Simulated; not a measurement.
# SiO2: a line through a two-coordinate scan

One line of a two-coordinate grid on SiO2 (P3_221, No. 154; 9 atoms in the cell): shift of Si1 along [1 0 0] is varied, at c/a of the conventional cell at fixed volume = 1.073.

Computed with an electronic-structure code (DFT PBE+D3(BJ), scalar-relativistic, plane waves, PAW, unless a step's input says otherwise).

16 further runs of the same task are left out: 16 set aside as unsound or not needed.

## Step 1: The starting structure

The structure is trigonal, space group P3_221 (No. 154). The conventional cell has a = 4.917 Å, b = 4.917 Å, c = 5.423 Å, α = 90.00°, β = 90.00°, γ = 120.00°. Around Si (site symmetry 2) lie 4 O at 1.62 to 1.63 Å. O (site symmetry 1) has 2 Si at 1.62 to 1.63 Å as nearest neighbours.

Structure file:

```cif
data_structure
_symmetry_space_group_name_H-M 'P 1'
_symmetry_Int_Tables_number 1
_cell_length_a 4.9175
_cell_length_b 4.9175
_cell_length_c 5.4226
_cell_angle_alpha 90.000
_cell_angle_beta 90.000
_cell_angle_gamma 120.000
_cell_volume 113.56
loop_
_atom_site_label
_atom_site_type_symbol
_atom_site_fract_x
_atom_site_fract_y
_atom_site_fract_z
_atom_site_occupancy
Si1 Si 0.46625 0.00000 0.66667 1
Si2 Si 0.00000 0.46625 0.33333 1
Si3 Si 0.53375 0.53375 0.00000 1
O1 O 0.27371 0.41019 0.22002 1
O2 O 0.58981 0.86351 0.88669 1
O3 O 0.13649 0.72629 0.55335 1
O4 O 0.41019 0.27371 0.77998 1
O5 O 0.86351 0.58981 0.11331 1
O6 O 0.72629 0.13649 0.44665 1
```

This cell was relaxed beforehand with the same method: volume 12.62 Å³/atom, gap on the mesh 5.84 eV.

## Step 2: What is varied

Atoms count from 1 in the order of the input.

The energy is mapped over a free internal coordinate and the cell.

- shift of Si1 along [1 0 0], its symmetry partners moved as symmetry demands (measured in the relaxed cell): 7 values from −0.195 to 0.195 Å
- c/a of the conventional cell at fixed volume: 7 values from 1.014 to 1.191

Nothing else is relaxed (all other coordinates fixed). Energies count from the relaxed crystal. Points are written as (first, second).

## Step 3: Point (−0.130 Å, 1.073)

Input file input.yaml:

```yaml
crystal:
  lattice:
    - [4.9620131776, 0.0, 0.0]
    - [-2.4810065888, 4.2972294657, 0.0]
    - [0.0, 0.0, 5.3257287435]
  atoms:
    - { symbol: Si, position: [0.4398130985, 0.0, 0.6666666667] }
    - { symbol: Si, position: [0.0, 0.4398130985, 0.3333333333] }
    - { symbol: Si, position: [0.5601869015, 0.5601869015, 0.0] }
    - { symbol: O, position: [0.2737061067, 0.4101938265, 0.220018525] }
    - { symbol: O, position: [0.5898061735, 0.8635122802, 0.8866851916] }
    - { symbol: O, position: [0.1364877198, 0.7262938933, 0.5533518583] }
    - { symbol: O, position: [0.4101938265, 0.2737061067, 0.779981475] }
    - { symbol: O, position: [0.8635122802, 0.5898061735, 0.1133148084] }
    - { symbol: O, position: [0.7262938933, 0.1364877198, 0.4466481417] }
basis:
  ecutwfc: 520.0
kpoints:
  mp_grid: { grid: [6, 6, 4] }
hamiltonian:
  xc: pbe
  pseudopotentials: { kind: paw, paw: { folder: soft_1 } }
  dispersion: d3bj
scf:
  occupations: { method: gaussian, width: 0.05 }
output:
  forces: true
  stress: true
  eigenvalues: true
```

The run is started by

```sh
$ dft run input.yaml --threads 2 --pin off --max-ram 4096MiB --backend cpu --events-out ev --progress --plain --runs-dir out
```

Log, cut to the lines that bear on the results:

```text
Warning: RAYON_NUM_THREADS=2 ignored (pool sized by the plan → 2); use --threads N
[...]
Pseudopotentials: kind: paw
Pseudopotential: Si, paw, valence charge 4, recommended cutoff 420 eV (normal), <dir>
Pseudopotential: O, paw, valence charge 6, recommended cutoff 420 eV (normal), <dir>
Functional definition: PBE
[...]
Crystal: 9 atoms, lattice volume = 113.560 Å³
Basis set: ecut = 520 eV, 3085 PW (Γ), exchange–correlation on 80×80×80 points (8 copies of the dense FFT grid, shifted against one another)
Bands: 33, of which v1, the nominal top of the filled ones, is band 24 counted from 1 (23 counted from 0)
Symmetry: 6 space group operations
Space group: P3221 (ITA 154), of the structure as read, at distance tolerance 4.8e-5 Å
k-points: 24 of 144 (time reversal used)
[...]
SCF iter   1: F=—  HF=-5327.843671 eV  |F-HF|=—  |Δ(HF+E_count)|=         —  Δρ=1.34e-1  dr2=1.82e1  ethr=3.10e-3  ⟨swp⟩=6.8  Hψ=4067  notcnv=0  defer=13
[...]
SCF iter   8: F=-5322.800122 eV  HF=-5322.800122 eV  |F-HF|=9.83e-9  |Δ(HF+E_count)|=   4.98e-7  Δρ=2.74e-6  dr2=7.96e-9  ethr=2.08e-10  ⟨swp⟩=13.8  Hψ=4524  notcnv=0
[...]
SCF converged after 8 iterations
Free energy (F): -5322.800122 eV
[...]
E sigma→0 (E₀):  -5322.800122 eV
Fermi energy:    5.355164 eV
[...]
--- Forces (eV/Å), atoms counted from 1 ---
  atom   1  Si     3.93021240     0.00000000    -0.00000000
  atom   2  Si    -1.96510620     3.40366378    -0.00000000
  atom   3  Si    -1.96510620    -3.40366378     0.00000000
  atom   4  O      2.27527206     0.17991971    -1.26941680
  atom   5  O     -1.29345107     1.88048355    -1.26941680
  atom   6  O     -0.98182099    -2.06040326    -1.26941680
  atom   7  O     -0.98182099     2.06040326     1.26941680
  atom   8  O      2.27527206    -0.17991971     1.26941680
[...]
--- Stress (GPa, compression-positive) ---
        4.140414       0.000000       0.000000
        0.000000       4.140414       0.000000
        0.000000       0.000000      -2.808351
  P = ⅓ Tr σ = 1.8242 GPa (18.242 kbar)
--- Band table (eV; the first three rows and the last of 24) ---
[...]
```

Wall time 11 s (2 threads of Arm Neoverse N1, shared host); peak memory 0.38 GiB.

Energy on the map's scale: 81 meV/atom.

## Step 4: Grid point (−0.065 Å, 1.073)

input.yaml: that of step 3 with these lines changed.

```diff
@@ -6,5 +6,5 @@
   atoms:
-    - { symbol: Si, position: [0.4398130985, 0.0, 0.6666666667] }
-    - { symbol: Si, position: [0.0, 0.4398130985, 0.3333333333] }
-    - { symbol: Si, position: [0.5601869015, 0.5601869015, 0.0] }
+    - { symbol: Si, position: [0.4530312464, 0.0, 0.6666666667] }
+    - { symbol: Si, position: [0.0, 0.4530312464, 0.3333333333] }
+    - { symbol: Si, position: [0.5469687536, 0.5469687536, 0.0] }
     - { symbol: O, position: [0.2737061067, 0.4101938265, 0.220018525] }
```

The run is started by

```sh
$ dft run input.yaml --threads 2 --pin off --max-ram 4096MiB --backend cpu --events-out ev --progress --plain --runs-dir out
```

Log, cut to the lines that bear on the results:

```text
[...]
SCF converged after 8 iterations
Free energy (F): -5323.364201 eV
[...]
E sigma→0 (E₀):  -5323.364201 eV
Fermi energy:    5.403775 eV
[...]
--- Forces (eV/Å), atoms counted from 1 ---
  atom   1  Si     1.78911368     0.00000000    -0.00000000
  atom   2  Si    -0.89455684     1.54941789    -0.00000000
  atom   3  Si    -0.89455684    -1.54941789     0.00000000
  atom   4  O      0.92708215     0.08584185    -0.52202925
  atom   5  O     -0.53788230     0.75995577    -0.52202925
  atom   6  O     -0.38919985    -0.84579762    -0.52202925
  atom   7  O     -0.38919985     0.84579762     0.52202925
  atom   8  O      0.92708215    -0.08584185     0.52202925
[...]
--- Stress (GPa, compression-positive) ---
        0.806210       0.000000       0.000000
        0.000000       0.806210       0.000000
        0.000000       0.000000      -1.036292
  P = ⅓ Tr σ = 0.1920 GPa (1.920 kbar)
--- Band table (eV; the first three rows and the last of 24) ---
[...]
```

It took 11 s on 2 threads of Arm Neoverse N1, shared host; peak memory 0.38 GiB.

On the map this point reads 18 meV/atom.

## Step 5: Point (0.000 Å, 1.073)

input.yaml: that of step 4 with these lines changed.

```diff
@@ -6,5 +6,5 @@
   atoms:
-    - { symbol: Si, position: [0.4530312464, 0.0, 0.6666666667] }
-    - { symbol: Si, position: [0.0, 0.4530312464, 0.3333333333] }
-    - { symbol: Si, position: [0.5469687536, 0.5469687536, 0.0] }
+    - { symbol: Si, position: [0.4662493943, 0.0, 0.6666666667] }
+    - { symbol: Si, position: [0.0, 0.4662493943, 0.3333333333] }
+    - { symbol: Si, position: [0.5337506057, 0.5337506057, 0.0] }
     - { symbol: O, position: [0.2737061067, 0.4101938265, 0.220018525] }
@@ -29 +29,5 @@
   eigenvalues: true
+  write_density: true
+  write_potential: true
+  elf: true
+  volumetric_format: npy
```

The run is started by

```sh
$ dft run input.yaml --threads 2 --pin off --max-ram 4096MiB --backend cpu --events-out ev --progress --plain --runs-dir out
```

Log:

```text
Warning: RAYON_NUM_THREADS=2 ignored (pool sized by the plan → 2); use --threads N
Engine: dft, aarch64-unknown-linux-gnu
[... 4 set-up lines as earlier in the session ...]
  parameter kappa = 0.804
  parameter beta = 0.06672455060314922
  exchange = pbe_x(kappa = kappa, mu = beta*pi^2/3)
  correlation = pbe_c(beta = beta)
Crystal: 9 atoms, lattice volume = 113.560 Å³
Basis set: ecut = 520 eV, 3085 PW (Γ), exchange–correlation on 80×80×80 points (8 copies of the dense FFT grid, shifted against one another)
Bands: 33, of which v1, the nominal top of the filled ones, is band 24 counted from 1 (23 counted from 0)
[... 2 set-up lines as earlier in the session ...]
k-points: 24 of 144 (time reversal used)
Non-local potential: Si, projectors of the file, l = 0: 2, l = 1: 2, l = 2: 1
Non-local potential: O, projectors of the file, l = 0: 2, l = 1: 2, l = 2: 1
PAW form: soft (Blöchl's): semilocal exchange-correlation on the pseudo side does not see the compensation charge
PAW one-centre angular grid: Si, 110 points (default); XC on 64 Gauss nodes
PAW one-centre angular grid: O, 110 points (default); XC on 64 Gauss nodes
Initial density: superposition of atomic densities (chi_scale 0.1, normalization cell, long waves kept (reshape's long-wave potential 0.02 eV rms))
Initial wavefunctions: pseudopotential atomic-orbital guess
Functional: x = pbe(κ = 0.804, μ = 0.2195149727645171), c = pbe(β = 0.06672455060314922)
SCF iter   1: F=—  HF=-5328.317507 eV  |F-HF|=—  |Δ(HF+E_count)|=         —  Δρ=1.31e-1  dr2=1.76e1  ethr=3.10e-3  ⟨swp⟩=6.7  Hψ=4092  notcnv=0  defer=12
preconditioner: auto → Resta (q_TF=auto, 2.364 Å⁻¹)  ε∞=2.8  [insulator: Δε(μ)=7.125 eV  Ē_g=17.950 eV  σ=0.050 eV  W_gap=1.00  n_scr=22 (ndim 8)  ℏωp=24.1 eV  f_vac=0.003  D(μ)=0.00/eV (n_scr^D=0)  ε∞_Penn≈2.8]
SCF iter   2: F=—  HF=-5323.520160 eV  |F-HF|=—  |Δ(HF+E_count)|=    4.80e0  Δρ=4.37e-2  dr2=9.09e-1  ethr=3.10e-3  ⟨swp⟩=4.0  Hψ=2117  notcnv=0  defer=67
SCF iter   3: F=—  HF=-5323.471707 eV  |F-HF|=—  |Δ(HF+E_count)|=   4.85e-2  Δρ=2.19e-2  dr2=2.89e-1  ethr=1.89e-3  ⟨swp⟩=2.0  Hψ=904  notcnv=0  defer=67
SCF iter   4: F=—  HF=-5323.495961 eV  |F-HF|=—  |Δ(HF+E_count)|=   2.43e-2  Δρ=1.71e-3  dr2=2.82e-3  ethr=6.02e-4  ⟨swp⟩=3.0  Hψ=1443  notcnv=0  defer=67
SCF iter   5: F=—  HF=-5323.500065 eV  |F-HF|=—  |Δ(HF+E_count)|=   4.10e-3  Δρ=5.59e-4  dr2=2.89e-4  ethr=5.87e-6  ⟨swp⟩=2.1  Hψ=1409  notcnv=0  defer=67
SCF iter   6: F=—  HF=-5323.500193 eV  |F-HF|=—  |Δ(HF+E_count)|=   1.28e-4  Δρ=8.22e-5  dr2=9.44e-6  ethr=6.02e-7  ⟨swp⟩=2.0  Hψ=1101  notcnv=0  defer=67
SCF iter   7: F=—  HF=-5323.500205 eV  |F-HF|=—  |Δ(HF+E_count)|=   1.24e-5  Δρ=1.37e-5  dr2=1.52e-7  ethr=1.97e-8  ⟨swp⟩=2.0  Hψ=1361  notcnv=0  defer=67
SCF iter   8: F=-5323.500205 eV  HF=-5323.500205 eV  |F-HF|=7.47e-9  |Δ(HF+E_count)|=   4.35e-7  Δρ=2.90e-6  dr2=9.47e-9  ethr=2.08e-10  ⟨swp⟩=19.7  Hψ=7250  notcnv=0
SCF 1 converged in 8 iterations: F = -5323.500205 eV  dr2 = 9.47e-9
SCF converged after 8 iterations
Free energy (F): -5323.500205 eV
Harris-Foulkes:  -5323.500205 eV  (|F-HF|=7.47e-9)
Internal energy: -5323.500205 eV  (E = F + TS)
E sigma→0 (E₀):  -5323.500205 eV
Fermi energy:    5.414564 eV
--- Per-component energies (eV) ---
  E_band       = -204.030194
  E_kinetic    = 1164.356349
  E_local      = -2890.782891  (includes V_loc(G=0)·N_el)
  E_nonlocal   = 380.109265
  E_hartree    = 1056.162506
  E_xc         = -602.613057
  E_vxc        = -696.385985  (∫ρ·V_xc dr)
  E_paw        = -2518.045701  (= ΣΔE_a)
  E_vpaw       = -273.651587  (= ΣTr[D̂ρ^β])
  E_aug_tail   = 0.001331  (compensation charges beyond the density's cutoff)
  E_ewald      = -1911.404893
  E_disp       = -1.283113  (pairwise vdW)
  E_smearing   = -0.000000  (= −TS)
  E_closure    = -0.000000  (closes the sum)
  Σ components = -5323.500205   (vs F -5323.500205, Δ=0.00e0)
--- Forces (eV/Å), atoms counted from 1 ---
  atom   1  Si    -0.41297706    -0.00000000    -0.00000000
  atom   2  Si     0.20648853    -0.35764862     0.00000000
  atom   3  Si     0.20648853     0.35764862    -0.00000000
  atom   4  O     -0.35335231    -0.01256854     0.28968922
  atom   5  O      0.18756083    -0.29972780     0.28968922
  atom   6  O      0.16579148     0.31229634     0.28968922
  atom   7  O      0.16579148    -0.31229634    -0.28968922
  atom   8  O     -0.35335231     0.01256854    -0.28968922
  atom   9  O      0.18756083     0.29972780    -0.28968922
  max |Σ_I F_I| component: 0.00e0 eV/Å
--- Stress (GPa, compression-positive) ---
       -1.305423      -0.000000      -0.000000
       -0.000000      -1.305423       0.000000
       -0.000000       0.000000       2.786733
  P = ⅓ Tr σ = 0.0586 GPa (0.586 kbar)
--- Band table (eV; the first three rows and the last of 24) ---
  k-point 0: bands = ["-16.8013", "-15.2722", "-15.2722", "-14.6836", "-14.6836", "-14.6723", "-5.5893", "-5.5893", "-2.8248", "-2.8062", "-2.6038", "-2.6038", "-0.3623", "-0.3623", "-0.1712", "0.1062", "1.0923", "1.0923", "1.1842", "1.4763", "1.4763", "1.6302", "2.2351", "2.2351", "8.3212", "11.7464", "11.7464", "12.2061", "12.2061", "13.3912", "13.9639", "14.7412", "14.7889"]
  k-point 1: bands = ["-16.6772", "-15.8213", "-14.8335", "-14.6916", "-14.6768", "-14.6670", "-6.3672", "-4.5662", "-3.0508", "-2.8998", "-2.8681", "-2.2224", "-0.4759", "-0.0959", "-0.0874", "0.2894", "0.8604", "0.9491", "1.0546", "1.1211", "1.3627", "1.8120", "2.3233", "2.4024", "8.9326", "11.5244", "11.6673", "11.7894", "12.6565", "13.2428", "13.5702", "14.3138", "14.4122"]
  k-point 2: bands = ["-16.3278", "-16.3278", "-14.6866", "-14.6866", "-14.6614", "-14.6597", "-6.6586", "-3.6216", "-3.6216", "-2.9992", "-2.9992", "-2.0161", "-0.1923", "-0.1923", "-0.0087", "0.5198", "0.5198", "0.7685", "0.7685", "1.1378", "1.2143", "2.2065", "2.2065", "2.4431", "10.2860", "10.2860", "11.6157", "12.2160", "12.2160", "13.0501", "13.8619", "13.8619", "14.0556"]
  k-point 23: bands = ["-16.2150", "-15.6016", "-15.6016", "-14.7676", "-14.7080", "-14.7080", "-5.0607", "-5.0607", "-3.9680", "-2.4931", "-2.4931", "-2.3549", "-0.7115", "-0.2818", "-0.2818", "0.6147", "0.6317", "0.6317", "1.4980", "1.5864", "1.5864", "1.7704", "1.9554", "1.9554", "11.1807", "12.0246", "12.0246", "12.5047", "12.5047", "12.6990", "13.4384", "13.4384", "14.0248"]
```

Run time: 15 s. Hardware: 2 threads of Arm Neoverse N1, shared host; peak memory 0.39 GiB.

Density in a lattice plane of the grid's cell (edges 4.96 and 5.33 Å, at 0.000 of the third edge), which holds Si.

Ten even steps from ' ' (0.01 e/Å³) to '@' (1.89 e/Å³):
```
                      ..::==****==::..      
                    ..::==**@@@@**--..      
                ......::==##@@%%++--..      
            ..........::--++**++--..        
            ............::----::....        
            ......      ..........          
            ......      ........            
            ........  ..::::::::..          
            ..........::--======::..        
              ........::==**%%##++::..      
                    ..::==##@@@@**--..      
                      ..--++####++::..      
                        ..::----::..        
                          ........          
                                            
                                            
                                            
                                            
                            ....            
                        ..::::::::..        
```
Columns run along the first of these edges and rows up along the second, over one cell in 22 and 20 even steps from the bottom left corner. Atoms in the plane (fractional): Si at (0.47, 0.67).

ELF in the same plane.

Ten even steps from ' ' (0.00) to '@' (0.86):
```
            ..    ..::++%%@@@@@@@@@@##==..  
        ..::::......--**%%@@@@@@@@@@%%++::  
      ..::------::::--**%%@@@@@@@@@@%%++::  
      ..::--====--::::++%%@@@@@@%%##**--..  
        ..::----::....::++######**==--..    
          ..::::....::::::::----::..        
          ..........----..::::::..          
        ..::::--::....::==++**++==--::..    
      ..::--====--..::==##%%@@%%%%##++--    
      ..::--==--::::--**%%@@@@@@@@%%##++..  
      ..::::--::....--**%%@@@@@@@@@@%%++::  
          ......  ..::++%%@@@@@@@@@@%%++..  
                    ::++##@@@@@@@@%%**--    
                    ..--**##%%%%##**--..    
                      ..::--====--::..      
                                            
                                            
                        ..::::::....        
                    ..::==**####**==::      
                    ::==##%%@@@@@@%%++::    
```
Columns run along the first of these edges and rows up along the second, over one cell in 22 and 20 even steps from the bottom left corner. Atoms in the plane (fractional): Si at (0.47, 0.67).

Both are smooth fields of the valence electrons: close to the nuclei they are not physical.

Outside the cores ELF peaks at 0.86 beside O, off the lines to its neighbours, 0.6 Å from O; 0.85 on the O–Si line, 0.7 Å from O.

Energy on the map's scale: 2.9 meV/atom.

(Continued in part 2 of 2.)
